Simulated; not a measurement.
# GeP₂H (doublet): wave-function methods side by side, cc-pVDZ, part 2 of 2

Gaussian basis; cc-pVDZ, core rule «outside noble gas», up to 24 orbitals frozen. The steps go on from the part before.

## (7) CCSDT(Q) on ROHF

Contents of in.yaml:

```yaml
crystal:
  periodic: [false, false, false]
  atoms:
    - {symbol: P, position_ang: [0.000000, -0.410687, 1.582284]}
    - {symbol: Ge, position_ang: [-0.000002, -0.284038, -0.577259]}
    - {symbol: P, position_ang: [0.000001, -0.321401, -2.641729]}
    - {symbol: H, position_ang: [0.000002, 1.016125, 1.636704]}
basis:
  gaussian: {orbitals: cc-pVDZ}
magnetization: {spin_polarized: false, initial_magnetization: 1}
correlation: {method: ccsdt_q, electrons: outside_noble_gas}
```

Command:

```bash
dft run in.yaml --threads 1 --pin off --events-out ev --progress --plain --max-ram 2393MiB
```

What it wrote:

```text
Functional definition: HF
  name "HF"
  cite "Fock, Z. Phys. 61, 126 (1930) doi:10.1007/BF01340294"
  parent pbe
  exchange = exact_x
  correlation = 0
1329 factors; integrals over basis functions are off by at most 1.9e-7 eV
mean field evaluation 1: about -75029.4371 eV, gradient 1.4e1 eV
mean field evaluation 2: about -75029.4600 eV, gradient 1.4e1 eV
mean field evaluation 4: about -75030.4927 eV, gradient 3.0e0 eV
mean field evaluation 8: about -75030.8254 eV, gradient 6.1e-1 eV
mean field evaluation 16: about -75030.8305 eV, gradient 5.9e-5 eV
mean field evaluation 32: about -75026.7110 eV, gradient 1.4e1 eV
mean field evaluation 64: about -75030.3703 eV, gradient 4.9e-1 eV
mean field evaluation 96: about -75030.8292 eV, gradient 2.2e-1 eV
mean field evaluation 128: about -75027.2721 eV, gradient 2.4e1 eV
mean field evaluation 160: about -75028.3922 eV, gradient 2.5e0 eV
mean field evaluation 192: about -75027.4216 eV, gradient 1.9e-1 eV
mean field evaluation 224: about -75026.0229 eV, gradient 3.5e-4 eV
mean field evaluation 256: about -75022.8413 eV, gradient 5.9e-1 eV
mean field evaluation 288: about -75030.3267 eV, gradient 6.8e-2 eV
mean field evaluation 320: about -75025.3088 eV, gradient 1.2e1 eV
mean field evaluation 352: about -75028.1594 eV, gradient 1.0e-2 eV
mean field evaluation 384: about -75026.6609 eV, gradient 1.5e1 eV
mean field evaluation 416: about -75030.8301 eV, gradient 8.6e-2 eV
mean field evaluation 448: about -75026.4620 eV, gradient 1.7e0 eV
mean field evaluation 480: about -75028.6394 eV, gradient 2.6e0 eV
mean field -75030.83051504 eV, -2757.3321637042 hartree, gradient 2.4e-6 eV, S^2 0.750000; 14 other end points of the search recorded, 0 dependent functions left out
mean field evaluation 512: about -75031.3573 eV, gradient 2.3e-1 eV
mean field evaluation 544: about -75030.6274 eV, gradient 4.8e-1 eV
mean field evaluation 576: about -75031.2030 eV, gradient 5.7e-1 eV
mean field evaluation 608: about -75030.4038 eV, gradient 2.8e-3 eV
mean field evaluation 640: about -75030.4470 eV, gradient 5.0e-1 eV
determinant -75030.83051504 eV, -2757.3321637042 hartree, with singles and doubles -75040.03298507 eV, -2757.6703482403 hartree
determinant -75030.50727519 eV, -2757.3202848589 hartree, with singles and doubles -75040.02103705 eV, -2757.6699091584 hartree
determinant -75030.48197011 eV, -2757.3193549142 hartree, with singles and doubles -75040.04623309 eV, -2757.6708350959 hartree
determinant -75030.32679578 eV, -2757.3136523627 hartree, with singles and doubles -75039.18345709 eV, -2757.6391286627 hartree
determinant -75028.50958042 eV, -2757.2468709301 hartree, with singles and doubles -75038.29262346 eV, -2757.6063911307 hartree
determinant -75028.15943090 eV, -2757.2340031726 hartree, with singles and doubles -75037.65534319 eV, -2757.5829715125 hartree
determinant -75027.42398630 eV, -2757.2069760821 hartree, with singles and doubles -75036.79093878 eV, -2757.5512052366 hartree
determinant -75030.83051504 eV, -2757.3321637042 hartree, with singles and doubles -75040.06250555 eV, -2757.6714330978 hartree
determinant -75030.50727519 eV, -2757.3202848589 hartree, with singles and doubles -75040.04181229 eV, -2757.6706726344 hartree
determinant -75030.48197011 eV, -2757.3193549142 hartree, with singles and doubles -75040.05286905 eV, -2757.6710789630 hartree
mean field evaluation 672: about -75030.4820 eV, gradient 1.2e-2 eV
unrestricted determinant -75031.35983861 eV, -2757.3516159864 hartree, S^2 1.4705
24 core orbitals not correlated: weight in the atoms' cores, before any rotation towards them, 0.999 or more for the frozen orbitals, at most 0.001 for the correlated occupied ones
reference -75030.48197011 eV, -2757.3193549142 hartree; 8, 7 occupied and 36, 37 virtual orbitals, 1329 factors
second order -8.63182126 eV of doubles, -0.16312583 eV of singles
cycle   1  -8.98980986 eV  change   -4.2e-1 eV  update   1.5e-1
cycle   2  -9.59524618 eV  change   -6.1e-1 eV  update   9.0e-2
cycle   3  -10.18080408 eV  change   -5.9e-1 eV  update   4.4e-2
cycle   4  -10.16045962 eV  change    2.0e-2 eV  update   2.0e-2
cycle   5  -10.14207078 eV  change    1.8e-2 eV  update   1.5e-2
cycle   6  -10.15953821 eV  change   -1.7e-2 eV  update   8.5e-3
cycle   7  -10.16798931 eV  change   -8.5e-3 eV  update   6.2e-3
cycle   8  -10.16600387 eV  change    2.0e-3 eV  update   3.8e-3
cycle   9  -10.16668670 eV  change   -6.8e-4 eV  update   2.5e-3
cycle  10  -10.16734615 eV  change   -6.6e-4 eV  update   1.3e-3
cycle  11  -10.16647355 eV  change    8.7e-4 eV  update   6.6e-4
cycle  12  -10.16692587 eV  change   -4.5e-4 eV  update   3.7e-4
cycle  13  -10.16708836 eV  change   -1.6e-4 eV  update   2.1e-4
cycle  14  -10.16710122 eV  change   -1.3e-5 eV  update   9.9e-5
cycle  15  -10.16714752 eV  change   -4.6e-5 eV  update   4.9e-5
cycle  16  -10.16719996 eV  change   -5.2e-5 eV  update   3.0e-5
cycle  17  -10.16719882 eV  change    1.1e-6 eV  update   1.9e-5
cycle  18  -10.16721781 eV  change   -1.9e-5 eV  update   1.3e-5
cycle  19  -10.16722194 eV  change   -4.1e-6 eV  update   7.5e-6
cycle  20  -10.16722109 eV  change    8.5e-7 eV  update   4.5e-6
cycle  21  -10.16722785 eV  change   -6.8e-6 eV  update   2.9e-6
cycle  22  -10.16723051 eV  change   -2.7e-6 eV  update   1.4e-6
cycle  23  -10.16723046 eV  change    5.2e-8 eV  update   9.1e-7
perturbative correction -0.06712898 eV, -0.0024669445 hartree
WARN: these amplitudes may be one of several solutions (largest doubles amplitude 0.14, level shift 0.56 eV)
Total energy: -75040.71632955 eV, -2757.6954606865 hartree
```

Run time: 6 min. Hardware: 1 thread of Intel Xeon at 2.50GHz, shared host; peak memory 1.1 GiB.

From the report: correlation -10.2344 eV; T1 0.045; largest double amplitude 0.14. The report flags that the cluster equations may have other roots.

## (8) CCSDT(Q) on UHF

in.yaml: that of step 7 with these lines changed.

```diff
@@ -9,3 +9,3 @@
   gaussian: {orbitals: cc-pVDZ}
-magnetization: {spin_polarized: false, initial_magnetization: 1}
+magnetization: {spin_polarized: true, initial_magnetization: 1}
 correlation: {method: ccsdt_q, electrons: outside_noble_gas}
```

Same command.

What it wrote:

```text
Functional definition: HF
  name "HF"
  cite "Fock, Z. Phys. 61, 126 (1930) doi:10.1007/BF01340294"
  parent pbe
  exchange = exact_x
  correlation = 0
1329 factors; integrals over basis functions are off by at most 1.9e-7 eV
mean field evaluation 1: about -75029.4690 eV, gradient 1.0e1 eV
mean field evaluation 2: about -75029.4921 eV, gradient 1.0e1 eV
mean field evaluation 4: about -75030.9150 eV, gradient 2.6e0 eV
mean field evaluation 8: about -75031.2536 eV, gradient 5.1e-1 eV
mean field evaluation 16: about -75031.3598 eV, gradient 8.7e-6 eV
mean field evaluation 32: about -75030.6407 eV, gradient 1.4e-2 eV
mean field evaluation 64: about -75031.3575 eV, gradient 2.3e-1 eV
mean field evaluation 96: about -75030.3938 eV, gradient 3.4e-1 eV
mean field evaluation 128: about -75025.7174 eV, gradient 1.4e1 eV
mean field evaluation 160: about -75030.2963 eV, gradient 2.3e0 eV
mean field evaluation 192: about -75030.9070 eV, gradient 3.6e0 eV
mean field evaluation 224: about -75024.3262 eV, gradient 1.1e1 eV
mean field evaluation 256: about -75028.5988 eV, gradient 1.1e-1 eV
mean field evaluation 288: about -75026.1223 eV, gradient 6.3e0 eV
mean field evaluation 320: about -75028.1402 eV, gradient 3.1e-1 eV
mean field evaluation 352: about -75028.5990 eV, gradient 2.7e-2 eV
mean field evaluation 384: about -75028.5280 eV, gradient 3.8e-1 eV
mean field evaluation 416: about -75027.4952 eV, gradient 4.6e0 eV
mean field evaluation 448: about -75029.0373 eV, gradient 3.4e0 eV
mean field evaluation 480: about -75027.1069 eV, gradient 8.9e0 eV
mean field evaluation 512: about -75028.3756 eV, gradient 4.1e-2 eV
mean field evaluation 544: about -75029.1225 eV, gradient 5.5e-1 eV
mean field evaluation 576: about -75028.5841 eV, gradient 8.1e-2 eV
mean field evaluation 608: about -75028.1708 eV, gradient 3.2e0 eV
mean field evaluation 640: about -75028.2880 eV, gradient 8.6e-1 eV
mean field evaluation 672: about -75028.0362 eV, gradient 2.3e0 eV
mean field evaluation 704: about -75028.0407 eV, gradient 1.1e-1 eV
mean field evaluation 736: about -75030.6147 eV, gradient 2.4e-2 eV
mean field evaluation 768: about -75030.4038 eV, gradient 1.1e-3 eV
mean field evaluation 800: about -75028.4376 eV, gradient 8.8e-1 eV
mean field evaluation 832: about -75028.4414 eV, gradient 2.3e-1 eV
mean field evaluation 864: about -75028.3757 eV, gradient 1.1e-2 eV
mean field evaluation 896: about -75024.4681 eV, gradient 1.5e1 eV
mean field evaluation 928: about -75030.4872 eV, gradient 6.5e-1 eV
mean field evaluation 960: about -75030.6147 eV, gradient 2.8e-4 eV
mean field -75031.35983861 eV, -2757.3516159864 hartree, gradient 2.7e-6 eV, S^2 1.470464; 24 other end points of the search recorded, 0 dependent functions left out
determinant -75031.35983861 eV, -2757.3516159864 hartree, with singles and doubles -75040.08272840 eV, -2757.6721762738 hartree
determinant -75030.64069683 eV, -2757.3251880137 hartree, with singles and doubles -75039.70112215 eV, -2757.6581525029 hartree
determinant -75030.61471648 eV, -2757.3242332533 hartree, with singles and doubles -75039.88074274 eV, -2757.6647534376 hartree
determinant -75030.40380170 eV, -2757.3164822783 hartree, with singles and doubles -75039.18614399 eV, -2757.6392274045 hartree
determinant -75029.47935261 eV, -2757.2825094007 hartree, with singles and doubles -75037.50974508 eV, -2757.5776208806 hartree
determinant -75028.65767766 eV, -2757.2523134033 hartree, with singles and doubles -75036.95672323 eV, -2757.5572977027 hartree
determinant -75028.59902074 eV, -2757.2501578014 hartree, with singles and doubles -75038.20517755 eV, -2757.6031775525 hartree
determinant -75028.58505009 eV, -2757.2496443894 hartree, with singles and doubles -75037.67163780 eV, -2757.5835703286 hartree
determinant -75028.54543390 eV, -2757.2481885212 hartree, with singles and doubles -75036.82555334 eV, -2757.5524772983 hartree
determinant -75028.37575376 eV, -2757.2419528911 hartree, with singles and doubles -75036.44768740 eV, -2757.5385909808 hartree
determinant -75028.29669464 eV, -2757.2390475219 hartree, with singles and doubles -75036.77917341 eV, -2757.5507728672 hartree
determinant -75028.15731218 eV, -2757.2339253110 hartree, with singles and doubles -75036.36467072 eV, -2757.5355401744 hartree
determinant -75028.04255306 eV, -2757.2297079910 hartree, with singles and doubles -75036.53636582 eV, -2757.5418498526 hartree
determinant -75031.35983861 eV, -2757.3516159864 hartree, with singles and doubles -75040.09711082 eV, -2757.6727048181 hartree
determinant -75030.64069683 eV, -2757.3251880137 hartree, with singles and doubles -75039.85161554 eV, -2757.6636830328 hartree
determinant -75030.61471648 eV, -2757.3242332533 hartree, with singles and doubles -75039.95205134 eV, -2757.6673739806 hartree
24 core orbitals not correlated: weight in the atoms' cores, before any rotation towards them, 0.998 or more for the frozen orbitals, at most 0.001 for the correlated occupied ones
reference -75031.35983861 eV, -2757.3516159864 hartree; 8, 7 occupied and 36, 37 virtual orbitals, 1329 factors
second order -7.20347846 eV of doubles, -0.00000000 eV of singles
cycle   1  -7.95361622 eV  change   -7.5e-1 eV  update   1.4e-1
cycle   2  -8.59688577 eV  change   -6.4e-1 eV  update   7.8e-2
cycle   3  -9.13990374 eV  change   -5.4e-1 eV  update   6.4e-2
cycle   4  -9.17364726 eV  change   -3.4e-2 eV  update   3.9e-2
cycle   5  -9.24289666 eV  change   -6.9e-2 eV  update   2.4e-2
cycle   6  -9.29287196 eV  change   -5.0e-2 eV  update   1.1e-2
cycle   7  -9.28986309 eV  change    3.0e-3 eV  update   6.0e-3
cycle   8  -9.28995412 eV  change   -9.1e-5 eV  update   3.4e-3
cycle   9  -9.29773998 eV  change   -7.8e-3 eV  update   2.1e-3
cycle  10  -9.29639346 eV  change    1.3e-3 eV  update   1.3e-3
cycle  11  -9.29739392 eV  change   -1.0e-3 eV  update   9.3e-4
cycle  12  -9.29811693 eV  change   -7.2e-4 eV  update   5.6e-4
cycle  13  -9.29837395 eV  change   -2.6e-4 eV  update   3.7e-4
cycle  14  -9.29867204 eV  change   -3.0e-4 eV  update   2.0e-4
cycle  15  -9.29881783 eV  change   -1.5e-4 eV  update   1.1e-4
cycle  16  -9.29879206 eV  change    2.6e-5 eV  update   7.7e-5
cycle  17  -9.29881831 eV  change   -2.6e-5 eV  update   5.0e-5
cycle  18  -9.29878378 eV  change    3.5e-5 eV  update   3.0e-5
cycle  19  -9.29878146 eV  change    2.3e-6 eV  update   1.9e-5
cycle  20  -9.29879235 eV  change   -1.1e-5 eV  update   1.3e-5
cycle  21  -9.29879891 eV  change   -6.6e-6 eV  update   9.6e-6
cycle  22  -9.29880065 eV  change   -1.7e-6 eV  update   5.9e-6
cycle  23  -9.29880312 eV  change   -2.5e-6 eV  update   3.2e-6
cycle  24  -9.29880333 eV  change   -2.1e-7 eV  update   1.9e-6
cycle  25  -9.29880434 eV  change   -1.0e-6 eV  update   1.0e-6
cycle  26  -9.29880582 eV  change   -1.5e-6 eV  update   5.9e-7
cycle  27  -9.29880677 eV  change   -9.4e-7 eV  update   3.7e-7
cycle  28  -9.29880722 eV  change   -4.5e-7 eV  update   2.2e-7
perturbative correction -0.05994244 eV, -0.0022028442 hartree
Total energy: -75040.71858827 eV, -2757.6955436930 hartree
```

Run time: 8.2 min. Hardware: 1 thread of Intel Xeon at 2.50GHz, shared host; peak memory 0.8 GiB.

From the report: ⟨S²⟩ of the determinant 1.470 (pure doublet: 0.75); correlation -9.3587 eV; T1 0.076; largest double amplitude 0.14. The determinant is far from a pure spin state, so its energy mixes those of several spin states (harmless only where they are near-degenerate, as at dissociation).

## (9) Misses and costs

No level here is safe as a reference; RCCSDT(Q) serves as a yardstick only. Rows without a time come out of other runs: HF, MP2 and CCSD of CCSD(T), CCSDT of CCSDT(Q).

Differences are taken before rounding.

```
   method  energy from the lowest RHF (meV)  from RCCSDT(Q) (meV)     time
     RMP2                           -8446.4               +1439.6         
    RCCSD                           -9222.3                +663.6         
 RCCSD(T)                           -9784.3                +101.7    2 min
  BCCD(T)                           -9778.8                +107.1  1.9 min
   RCCSDT                           -9818.8                 +67.1         
RCCSDT(Q)                           -9886.0                     0    6 min
```

Not comparable, so not listed: CISD; CCSDT(Q) on UHF (they don't share determinant, frozen orbitals or solution with the rows shown, or repeat one).

Left out of the table: RHF (another determinant or state than the rows shown).

The program flags RCCSD(T), BCCD(T), RCCSDT(Q) as in doubt (see the logs), so the zero of the table is itself unsure.

With the free atoms at the same levels and basis (separate runs), the atomisation energy is 7.190 eV at RCCSDT(Q), 7.115 eV at RCCSD(T).

## (10) Summary of results

This closing draws on all 2 parts.

| quantity | value |
| --- | --- |
| RCCSDT(Q) below the RHF energy | -9.8860 eV |
| RMP2 from RCCSDT(Q) | +1439.6 meV |
| RCCSD from RCCSDT(Q) | +663.6 meV |
| RCCSD(T) from RCCSDT(Q) | +101.7 meV |
| T1 diagnostic | 0.046 |

**Reading.** RCCSD(T) lands +101.7 meV from the yardstick (1.0 % of the correlation energy). Coupled cluster took another determinant than the lowest Hartree-Fock one. Warnings: spin contamination; coupled cluster took another determinant than the lowest; large T1 diagnostic.
